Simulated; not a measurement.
# ThCo: moment against volume

Aim: scale the cell of ThCo and follow its moments, with and without spin polarisation. Methods of the runs shown: PAW.

Computed with an electronic-structure code (DFT, PBE, PAW with the program's default frozen-core files, scalar-relativistic, unless a step's input says otherwise).

1 further run of the same task is left out (it didn't finish).

### Step 1. The starting structure

The structure is orthorhombic, space group Cmcm (No. 63). Conventional cell: a = 3.740 Å, b = 10.880 Å, c = 4.160 Å, α = 90.00°, β = 90.00°, γ = 90.00°. Around Th (site symmetry m2m) lie 7 Co at 2.85 to 3.05 Å. Co (site symmetry m2m) has 2 Co at 2.77 Å and 7 Th at 2.85 to 3.05 Å as nearest neighbours.

Structure file:

```
Th Co
1.0
     1.87000   -5.44000    0.00000
     1.87000    5.44000    0.00000
     0.00000    0.00000    4.16000
Th Co
2 2
Direct
  0.86400 0.13600 0.25000
  0.13600 0.86400 0.75000
  0.58400 0.41600 0.25000
  0.41600 0.58400 0.75000
```

Atoms are numbered in the order of the input: Th1, Th2, Co3, Co4.

### Step 2. Free moments from the typed start, PAW

File input.yaml:

```yaml
crystal:
  lattice:
    - [1.87, -5.44, 0.0]
    - [1.87, 5.44, 0.0]
    - [0.0, 0.0, 4.16]
  atoms:
    - { symbol: Th, position: [0.864, 0.136, 0.25] }
    - { symbol: Th, position: [0.136, 0.864, 0.75] }
    - { symbol: Co, position: [0.584, 0.416, 0.25], spin: 2.0 }
    - { symbol: Co, position: [0.416, 0.584, 0.75], spin: 2.0 }
magnetization:
  spin_polarized: true
kpoints:
  mp_grid: { grid: [8, 8, 7] }
scf:
  occupations: { method: fermi_dirac, width: 0.05 }
  lower_state_search: "off"
hamiltonian:
  xc: pbe
  pseudopotentials: { kind: paw }
output:
  forces: true
  stress: true
  eigenvalues: true
  populations: true
```

Started as:

```console
dft run input.yaml --threads 2 --pin off --max-ram 6144MiB --backend cpu --events-out ev --progress --plain --runs-dir out
```

Output, cut to the lines that bear on the results:

```text
Th: projections on atomic orbitals take those of the free atom [Xe 4f14 5d10] 5f0 6s2 6p6 6d2 7s2, of charge +0.00 (hamiltonian.pseudopotentials.projection_atoms); the dataset's partial waves leave at most 9.8e-5 of an orbital's norm unspanned inside its sphere
[...]
Pseudopotentials: kind: paw
Pseudopotential: Th, paw, valence charge 12, recommended cutoff 420 eV (normal)
Pseudopotential: Co, paw, valence charge 17, recommended cutoff 420 eV (normal)
Functional definition: PBE
[...]
Crystal: 4 atoms, lattice volume = 84.638 Å³
Basis set: ecut = 420 eV, 1649 PW (Γ), exchange–correlation on 80×80×60 points (8 copies of the dense FFT grid, shifted against one another)
Bands: 38, of which v1, the nominal top of the filled ones, is band 29 counted from 1 (28 counted from 0)
Symmetry: 8 space group operations
[...]
WARN: the starting moments were not kept: the SCF closed with an absolute magnetisation of 1.9e-5 μB, where they sum to 4 μB in size (2 sites). That is at most 0.1 of that sum. Measured as dr2_m measures the in/out step, that magnetisation stands 6.4e-11 eV from none, at or under the [...]
Free energy (F): -36720.930969 eV
[...]
E sigma→0 (E₀):  -36720.916768 eV
Entropy (-TS):   -0.028401 eV (-7.100 meV/atom)
Fermi energy:    16.584406 eV
[...]
--- Forces (eV/Å), atoms counted from 1 ---
  atom   1  Th     0.00000000    -0.28640708     0.00000000
  atom   2  Th     0.00000000     0.28640708     0.00000000
  atom   3  Co     0.00000000    -0.38303918     0.00000000
  atom   4  Co     0.00000000     0.38303918     0.00000000
[...]
--- Stress (GPa, compression-positive) ---
       -2.288386       0.000000       0.000000
        0.000000      -1.428215       0.000000
        0.000000       0.000000      -2.815022
  P = ⅓ Tr σ = -2.1772 GPa (-21.772 kbar)
--- Band table (eV; the first three rows and the last of 168) ---
[...]
--- Löwdin populations: 4 sites ---
  site symbol       q [e]    m [muB]
     0     Th     12.2300     0.0000
     1     Th     12.2300     0.0000
     2     Co     16.6489    -0.0000
     3     Co     16.6489    -0.0000
  spilling = 0.004174 (of n_electrons = 58.000000)
```

Wall time 42 s (2 threads of Arm Neoverse V1, shared host); peak memory 0.67 GiB.

Read from it: total moment 0.00 μB; site moments Th1 0.00, Th2 0.00, Co3 0.00, Co4 0.00 μB; pressure -2.18 GPa; no gap.

### Step 3. No spin polarisation, PAW

Edit input.yaml of step 2 so:

```diff
@@ -8,6 +8,4 @@
     - { symbol: Th, position: [0.136, 0.864, 0.75] }
-    - { symbol: Co, position: [0.584, 0.416, 0.25], spin: 2.0 }
-    - { symbol: Co, position: [0.416, 0.584, 0.75], spin: 2.0 }
-magnetization:
-  spin_polarized: true
+    - { symbol: Co, position: [0.584, 0.416, 0.25] }
+    - { symbol: Co, position: [0.416, 0.584, 0.75] }
 kpoints:
@@ -24,2 +22,5 @@
   eigenvalues: true
-  populations: true
+  write_density: true
+  write_potential: true
+  elf: true
+  volumetric_format: npy
```

Started as:

```console
dft run input.yaml --threads 2 --pin off --max-ram 6144MiB --backend cpu --events-out ev --progress --plain --runs-dir out
```

Output, cut to the lines that bear on the results:

```text
[...]
Pseudopotentials: kind: paw
Pseudopotential: Th, paw, valence charge 12, recommended cutoff 420 eV (normal)
Pseudopotential: Co, paw, valence charge 17, recommended cutoff 420 eV (normal)
Functional definition: PBE
[...]
Crystal: 4 atoms, lattice volume = 84.638 Å³
Basis set: ecut = 420 eV, 1649 PW (Γ), exchange–correlation on 80×80×60 points (8 copies of the dense FFT grid, shifted against one another)
[...]
  atom   1  Th     0.00000000    -0.28631472     0.00000000
  atom   2  Th     0.00000000     0.28631472     0.00000000
  atom   3  Co     0.00000000    -0.38311221     0.00000000
  atom   4  Co     0.00000000     0.38311221     0.00000000
[...]
--- Stress (GPa, compression-positive) ---
       -2.288246       0.000000       0.000000
        0.000000      -1.427965       0.000000
        0.000000       0.000000      -2.815017
  P = ⅓ Tr σ = -2.1771 GPa (-21.771 kbar)
--- Band table (eV; the first three rows and the last of 84) ---
[...]
```

It took 11 s on 2 threads of Arm Neoverse V1, shared host; peak memory 0.51 GiB.

Read from it: pressure -2.18 GPa; no gap.

The fields are shown in the conventional cell of this run's space group, carried over from its grid by interpolation.

Density in a lattice plane of the grid's cell (edges 10.88 and 4.16 Å, at 0.000 of the third edge), which holds Th and Co.

Values in e/Å³, 6 rows by 12 columns:
```
 0.18  0.15  0.12  0.08  0.13  0.17  0.43 19.00  0.48  0.38  1.31  1.51
 0.18  0.15  0.12  0.08  0.13  0.16  0.44 18.99  0.48  0.38  1.31  1.51
 0.13  0.46  0.63  0.15  0.21  0.38  0.25  0.38  0.21  0.15  0.63  0.46
 0.18  1.51  1.31  0.38  0.48 18.99  0.44  0.16  0.13  0.08  0.12  0.15
 0.18  1.51  1.31  0.38  0.48 19.00  0.43  0.17  0.13  0.08  0.12  0.15
 0.13  0.46  0.63  0.15  0.21  0.36  0.25  0.36  0.21  0.15  0.63  0.46
```
Columns run along the first of these edges and rows up along the second, over one cell in 12 and 6 even steps from the bottom left corner. Atoms in the plane (fractional): Th at (0.14, 0.25), Th at (0.86, 0.75), Co at (0.42, 0.25), Co at (0.58, 0.75).

ELF in the same plane.

Values, 6 rows by 12 columns:
```
0.18 0.26 0.19 0.17 0.23 0.29 0.16 0.82 0.19 0.38 0.43 0.73
0.18 0.26 0.19 0.17 0.23 0.29 0.16 0.82 0.19 0.38 0.43 0.72
0.10 0.42 0.60 0.17 0.48 0.20 0.35 0.20 0.48 0.17 0.60 0.42
0.18 0.72 0.43 0.38 0.19 0.82 0.16 0.29 0.23 0.17 0.19 0.26
0.18 0.73 0.43 0.38 0.19 0.82 0.16 0.29 0.23 0.17 0.19 0.26
0.10 0.42 0.61 0.17 0.48 0.19 0.35 0.19 0.48 0.17 0.61 0.42
```
Columns run along the first of these edges and rows up along the second, over one cell in 12 and 6 even steps from the bottom left corner. Atoms in the plane (fractional): Th at (0.14, 0.25), Th at (0.86, 0.75), Co at (0.42, 0.25), Co at (0.58, 0.75).

Both are smooth fields of the valence electrons: close to the nuclei they are not physical.

The highest ELF values outside the cores: 0.53 beside Co, off the lines to its neighbours, 1.5 Å from Co.

### Step 4. Volume scaled by 0.9405, PAW

File input.yaml:

```yaml
crystal:
  lattice:
    - [1.8321507576, -5.329893113, 0.0]
    - [1.8321507576, 5.329893113, 0.0]
    - [0.0, 0.0, 4.0758006158]
  atoms:
    - { symbol: Th, position: [0.864, 0.136, 0.25] }
    - { symbol: Th, position: [0.136, 0.864, 0.75] }
    - { symbol: Co, position: [0.584, 0.416, 0.25], spin: 2.0 }
    - { symbol: Co, position: [0.416, 0.584, 0.75], spin: 2.0 }
magnetization:
  spin_polarized: true
kpoints:
  mp_grid: { grid: [8, 8, 7] }
scf:
  occupations: { method: fermi_dirac, width: 0.05 }
  lower_state_search: "off"
hamiltonian:
  xc: pbe
  pseudopotentials: { kind: paw }
output:
  forces: true
  stress: true
  eigenvalues: true
  populations: true
```

Started as:

```console
dft run input.yaml --threads 2 --pin off --max-ram 6144MiB --backend cpu --events-out ev --progress --plain --runs-dir out
```

Output, cut to the lines that bear on the results:

```text
Th: projections on atomic orbitals take those of the free atom [Xe 4f14 5d10] 5f0 6s2 6p6 6d2 7s2, of charge +0.00 (hamiltonian.pseudopotentials.projection_atoms); the dataset's partial waves leave at most 9.8e-5 of an orbital's norm unspanned inside its sphere
[...]
Pseudopotentials: kind: paw
Pseudopotential: Th, paw, valence charge 12, recommended cutoff 420 eV (normal)
Pseudopotential: Co, paw, valence charge 17, recommended cutoff 420 eV (normal)
Functional definition: PBE
[...]
Crystal: 4 atoms, lattice volume = 79.602 Å³
[...]
WARN: the starting moments were not kept: the SCF closed with an absolute magnetisation of 2.1e-5 μB, where they sum to 4 μB in size (2 sites). That is at most 0.1 of that sum. Measured as dr2_m measures the in/out step, that magnetisation stands 1.7e-10 eV from none, at or under the [...]
  atom   3  Co    -0.00000000    -0.51620313     0.00000000
  atom   4  Co     0.00000000     0.51620313    -0.00000000
[...]
--- Stress (GPa, compression-positive) ---
        4.505872      -0.000000       0.000000
       -0.000000       4.965979      -0.000000
        0.000000      -0.000000       3.771623
  P = ⅓ Tr σ = 4.4145 GPa (44.145 kbar)
--- Band table (eV; the first three rows and the last of 168) ---
[...]
--- Löwdin populations: 4 sites ---
  site symbol       q [e]    m [muB]
     0     Th     12.2725     0.0000
     1     Th     12.2725     0.0000
     2     Co     16.6110    -0.0000
     3     Co     16.6110    -0.0000
  spilling = 0.004019 (of n_electrons = 58.000000)
```

It took 40 s on 2 threads of Arm Neoverse V1, shared host; peak memory 0.65 GiB.

Read from it: total moment 0.00 μB; site moments Th1 0.00, Th2 0.00, Co3 0.00, Co4 0.00 μB; pressure 4.41 GPa; no gap.

### Step 5. Volume scaled by 0.9405, no spin polarisation, PAW

Edit input.yaml of step 4 so:

```diff
@@ -8,6 +8,4 @@
     - { symbol: Th, position: [0.136, 0.864, 0.75] }
-    - { symbol: Co, position: [0.584, 0.416, 0.25], spin: 2.0 }
-    - { symbol: Co, position: [0.416, 0.584, 0.75], spin: 2.0 }
-magnetization:
-  spin_polarized: true
+    - { symbol: Co, position: [0.584, 0.416, 0.25] }
+    - { symbol: Co, position: [0.416, 0.584, 0.75] }
 kpoints:
@@ -24,2 +22 @@
   eigenvalues: true
-  populations: true
```

Started as:

```console
dft run input.yaml --threads 2 --pin off --max-ram 6144MiB --backend cpu --events-out ev --progress --plain --runs-dir out
```

Output, cut to the lines that bear on the results:

```text
[...]
Pseudopotentials: kind: paw
Pseudopotential: Th, paw, valence charge 12, recommended cutoff 420 eV (normal)
Pseudopotential: Co, paw, valence charge 17, recommended cutoff 420 eV (normal)
Functional definition: PBE
[...]
Crystal: 4 atoms, lattice volume = 79.602 Å³
Basis set: ecut = 420 eV, 1559 PW (Γ), exchange–correlation on 80×80×60 points (8 copies of the dense FFT grid, shifted against one another)
[...]
  atom   1  Th     0.00000000    -0.16570259     0.00000000
  atom   2  Th    -0.00000000     0.16570259    -0.00000000
  atom   3  Co    -0.00000000    -0.51628297     0.00000000
  atom   4  Co     0.00000000     0.51628297    -0.00000000
[...]
--- Stress (GPa, compression-positive) ---
        4.505848      -0.000000       0.000000
       -0.000000       4.966001      -0.000000
        0.000000      -0.000000       3.771464
  P = ⅓ Tr σ = 4.4144 GPa (44.144 kbar)
--- Band table (eV; the first three rows and the last of 84) ---
[...]
```

Run time: 7.9 s. Hardware: 2 threads of Arm Neoverse V1, shared host; peak memory 0.49 GiB.

Result: pressure 4.41 GPa; no gap.

### Step 6. Volume scaled by 0.9405, start moments a quarter as large, PAW

Edit input.yaml of step 5 so:

```diff
@@ -8,4 +8,6 @@
     - { symbol: Th, position: [0.136, 0.864, 0.75] }
-    - { symbol: Co, position: [0.584, 0.416, 0.25] }
-    - { symbol: Co, position: [0.416, 0.584, 0.75] }
+    - { symbol: Co, position: [0.584, 0.416, 0.25], spin: 0.5 }
+    - { symbol: Co, position: [0.416, 0.584, 0.75], spin: 0.5 }
+magnetization:
+  spin_polarized: true
 kpoints:
```

Started as:

```console
dft run input.yaml --threads 2 --pin off --max-ram 6144MiB --backend cpu --events-out ev --progress --plain --runs-dir out
```

Output, cut to the lines that bear on the results:

```text
[...]
Pseudopotentials: kind: paw
Pseudopotential: Th, paw, valence charge 12, recommended cutoff 420 eV (normal)
Pseudopotential: Co, paw, valence charge 17, recommended cutoff 420 eV (normal)
Functional definition: PBE
[...]
Crystal: 4 atoms, lattice volume = 79.602 Å³
Basis set: ecut = 420 eV, 1559 PW (Γ), exchange–correlation on 80×80×60 points (8 copies of the dense FFT grid, shifted against one another)
Bands: 36, of which v1, the nominal top of the filled ones, is band 29 counted from 1 (28 counted from 0)
Symmetry: 8 space group operations
[...]
WARN: the starting moments were not kept: the SCF closed with an absolute magnetisation of 1.0e-5 μB, where they sum to 1 μB in size (2 sites). That is at most 0.1 of that sum. Measured as dr2_m measures the in/out step, that magnetisation stands 3.5e-11 eV from none, at or under the [...]
E sigma→0 (E₀):  -36720.888164 eV
Entropy (-TS):   -0.025785 eV (-6.446 meV/atom)
Fermi energy:    17.797513 eV
[...]
--- Forces (eV/Å), atoms counted from 1 ---
  atom   1  Th     0.00000000    -0.16578936     0.00000000
  atom   2  Th    -0.00000000     0.16578936    -0.00000000
  atom   3  Co    -0.00000000    -0.51620736     0.00000000
  atom   4  Co     0.00000000     0.51620736    -0.00000000
[...]
--- Stress (GPa, compression-positive) ---
        4.505839      -0.000000       0.000000
       -0.000000       4.965931      -0.000000
        0.000000      -0.000000       3.771588
  P = ⅓ Tr σ = 4.4145 GPa (44.145 kbar)
--- Band table (eV; the first three rows and the last of 168) ---
[...]
```

It took 36 s on 2 threads of Arm Neoverse V1, shared host; peak memory 0.63 GiB.

Result: total moment 0.00 μB; site moments Th1 0.00, Th2 0.00, Co3 0.00, Co4 0.00 μB; pressure 4.41 GPa; no gap.

### Step 7. Volume scaled by 0.96, PAW

File input.yaml:

```yaml
crystal:
  lattice:
    - [1.8447266316, -5.3664774737, 0.0]
    - [1.8447266316, 5.3664774737, 0.0]
    - [0.0, 0.0, 4.1037768917]
  atoms:
    - { symbol: Th, position: [0.864, 0.136, 0.25] }
    - { symbol: Th, position: [0.136, 0.864, 0.75] }
    - { symbol: Co, position: [0.584, 0.416, 0.25], spin: 2.0 }
    - { symbol: Co, position: [0.416, 0.584, 0.75], spin: 2.0 }
magnetization:
  spin_polarized: true
kpoints:
  mp_grid: { grid: [8, 8, 7] }
scf:
  occupations: { method: fermi_dirac, width: 0.05 }
  lower_state_search: "off"
hamiltonian:
  xc: pbe
  pseudopotentials: { kind: paw }
output:
  forces: true
  stress: true
  eigenvalues: true
  populations: true
```

Started as:

```console
dft run input.yaml --threads 2 --pin off --max-ram 6144MiB --backend cpu --events-out ev --progress --plain --runs-dir out
```

Output, cut to the lines that bear on the results:

```text
Th: projections on atomic orbitals take those of the free atom [Xe 4f14 5d10] 5f0 6s2 6p6 6d2 7s2, of charge +0.00 (hamiltonian.pseudopotentials.projection_atoms); the dataset's partial waves leave at most 9.8e-5 of an orbital's norm unspanned inside its sphere
[...]
Pseudopotentials: kind: paw
Pseudopotential: Th, paw, valence charge 12, recommended cutoff 420 eV (normal)
Pseudopotential: Co, paw, valence charge 17, recommended cutoff 420 eV (normal)
Functional definition: PBE
[...]
Crystal: 4 atoms, lattice volume = 81.252 Å³
[...]
WARN: the starting moments were not kept: the SCF closed with an absolute magnetisation of 1.0e-5 μB, where they sum to 4 μB in size (2 sites). That is at most 0.1 of that sum. Measured as dr2_m measures the in/out step, that magnetisation stands 3.3e-11 eV from none, at or under the [...]
  atom   3  Co     0.00000000    -0.47008939     0.00000000
  atom   4  Co     0.00000000     0.47008939     0.00000000
[...]
--- Stress (GPa, compression-positive) ---
        2.040767       0.000000       0.000000
        0.000000       2.657779       0.000000
        0.000000       0.000000       1.396748
  P = ⅓ Tr σ = 2.0318 GPa (20.318 kbar)
--- Band table (eV; the first three rows and the last of 168) ---
[...]
--- Löwdin populations: 4 sites ---
  site symbol       q [e]    m [muB]
     0     Th     12.2583     0.0000
     1     Th     12.2583     0.0000
     2     Co     16.6239    -0.0000
     3     Co     16.6239    -0.0000
  spilling = 0.004065 (of n_electrons = 58.000000)
```

It took 43 s on 2 threads of Arm Neoverse V1, shared host; peak memory 0.65 GiB.

In short: total moment 0.00 μB; site moments Th1 0.00, Th2 0.00, Co3 0.00, Co4 0.00 μB; pressure 2.03 GPa; no gap.

### Step 8. Volume scaled by 0.96, no spin polarisation, PAW

Edit input.yaml of step 7 so:

```diff
@@ -8,6 +8,4 @@
     - { symbol: Th, position: [0.136, 0.864, 0.75] }
-    - { symbol: Co, position: [0.584, 0.416, 0.25], spin: 2.0 }
-    - { symbol: Co, position: [0.416, 0.584, 0.75], spin: 2.0 }
-magnetization:
-  spin_polarized: true
+    - { symbol: Co, position: [0.584, 0.416, 0.25] }
+    - { symbol: Co, position: [0.416, 0.584, 0.75] }
 kpoints:
@@ -24,2 +22,5 @@
   eigenvalues: true
-  populations: true
+  write_density: true
+  write_potential: true
+  elf: true
+  volumetric_format: npy
```

Started as:

```console
dft run input.yaml --threads 2 --pin off --max-ram 6144MiB --backend cpu --events-out ev --progress --plain --runs-dir out
```

Output, cut to the lines that bear on the results:

```text
[...]
Pseudopotentials: kind: paw
Pseudopotential: Th, paw, valence charge 12, recommended cutoff 420 eV (normal)
Pseudopotential: Co, paw, valence charge 17, recommended cutoff 420 eV (normal)
Functional definition: PBE
[...]
Crystal: 4 atoms, lattice volume = 81.252 Å³
Basis set: ecut = 420 eV, 1575 PW (Γ), exchange–correlation on 80×80×60 points (8 copies of the dense FFT grid, shifted against one another)
[...]
  atom   1  Th     0.00000000    -0.21131539     0.00000000
  atom   2  Th     0.00000000     0.21131539     0.00000000
  atom   3  Co     0.00000000    -0.47017476     0.00000000
  atom   4  Co     0.00000000     0.47017476     0.00000000
[...]
--- Stress (GPa, compression-positive) ---
        2.040791       0.000000       0.000000
        0.000000       2.657890       0.000000
        0.000000       0.000000       1.396642
  P = ⅓ Tr σ = 2.0318 GPa (20.318 kbar)
--- Band table (eV; the first three rows and the last of 84) ---
[...]
```

It took 10 s on 2 threads of Arm Neoverse V1, shared host; peak memory 0.5 GiB.

In short: pressure 2.03 GPa; no gap.

The fields are shown in the conventional cell of this run's space group, carried over from its grid by interpolation.

Density in a lattice plane of the grid's cell (edges 10.73 and 4.10 Å, at 0.000 of the third edge), which holds Th and Co.

Ten even steps from '0' (0.08 e/Å³) to '9' (51.47 e/Å³):
```
000000000000001000000000
000000000000029200000000
000000000000001000000000
000000000000000000000000
000000000010000000000000
000000000292000000000000
000000000010000000000000
000000000000000000000000
```
Columns run along the first of these edges and rows up along the second, over one cell in 24 and 8 even steps from the bottom left corner. Atoms in the plane (fractional): Th at (0.14, 0.25), Th at (0.86, 0.75), Co at (0.42, 0.25), Co at (0.58, 0.75).

ELF in the same plane.

Values, 6 rows by 12 columns:
```
0.18 0.26 0.19 0.17 0.23 0.29 0.16 0.83 0.19 0.40 0.42 0.72
0.18 0.26 0.19 0.17 0.23 0.29 0.16 0.82 0.19 0.40 0.41 0.71
0.10 0.44 0.62 0.18 0.48 0.20 0.35 0.20 0.48 0.18 0.62 0.44
0.18 0.71 0.41 0.40 0.19 0.82 0.16 0.29 0.23 0.17 0.19 0.26
0.18 0.72 0.42 0.40 0.19 0.83 0.16 0.29 0.23 0.17 0.19 0.26
0.10 0.44 0.62 0.18 0.48 0.19 0.35 0.19 0.48 0.18 0.62 0.44
```
Columns run along the first of these edges and rows up along the second, over one cell in 12 and 6 even steps from the bottom left corner. Atoms in the plane (fractional): Th at (0.14, 0.25), Th at (0.86, 0.75), Co at (0.42, 0.25), Co at (0.58, 0.75).

Both are smooth fields of the valence electrons: close to the nuclei they are not physical.

Outside the cores ELF peaks at 0.52 beside Co, off the lines to its neighbours, 1.5 Å from Co.

(Part 1 of 3 ends here.)
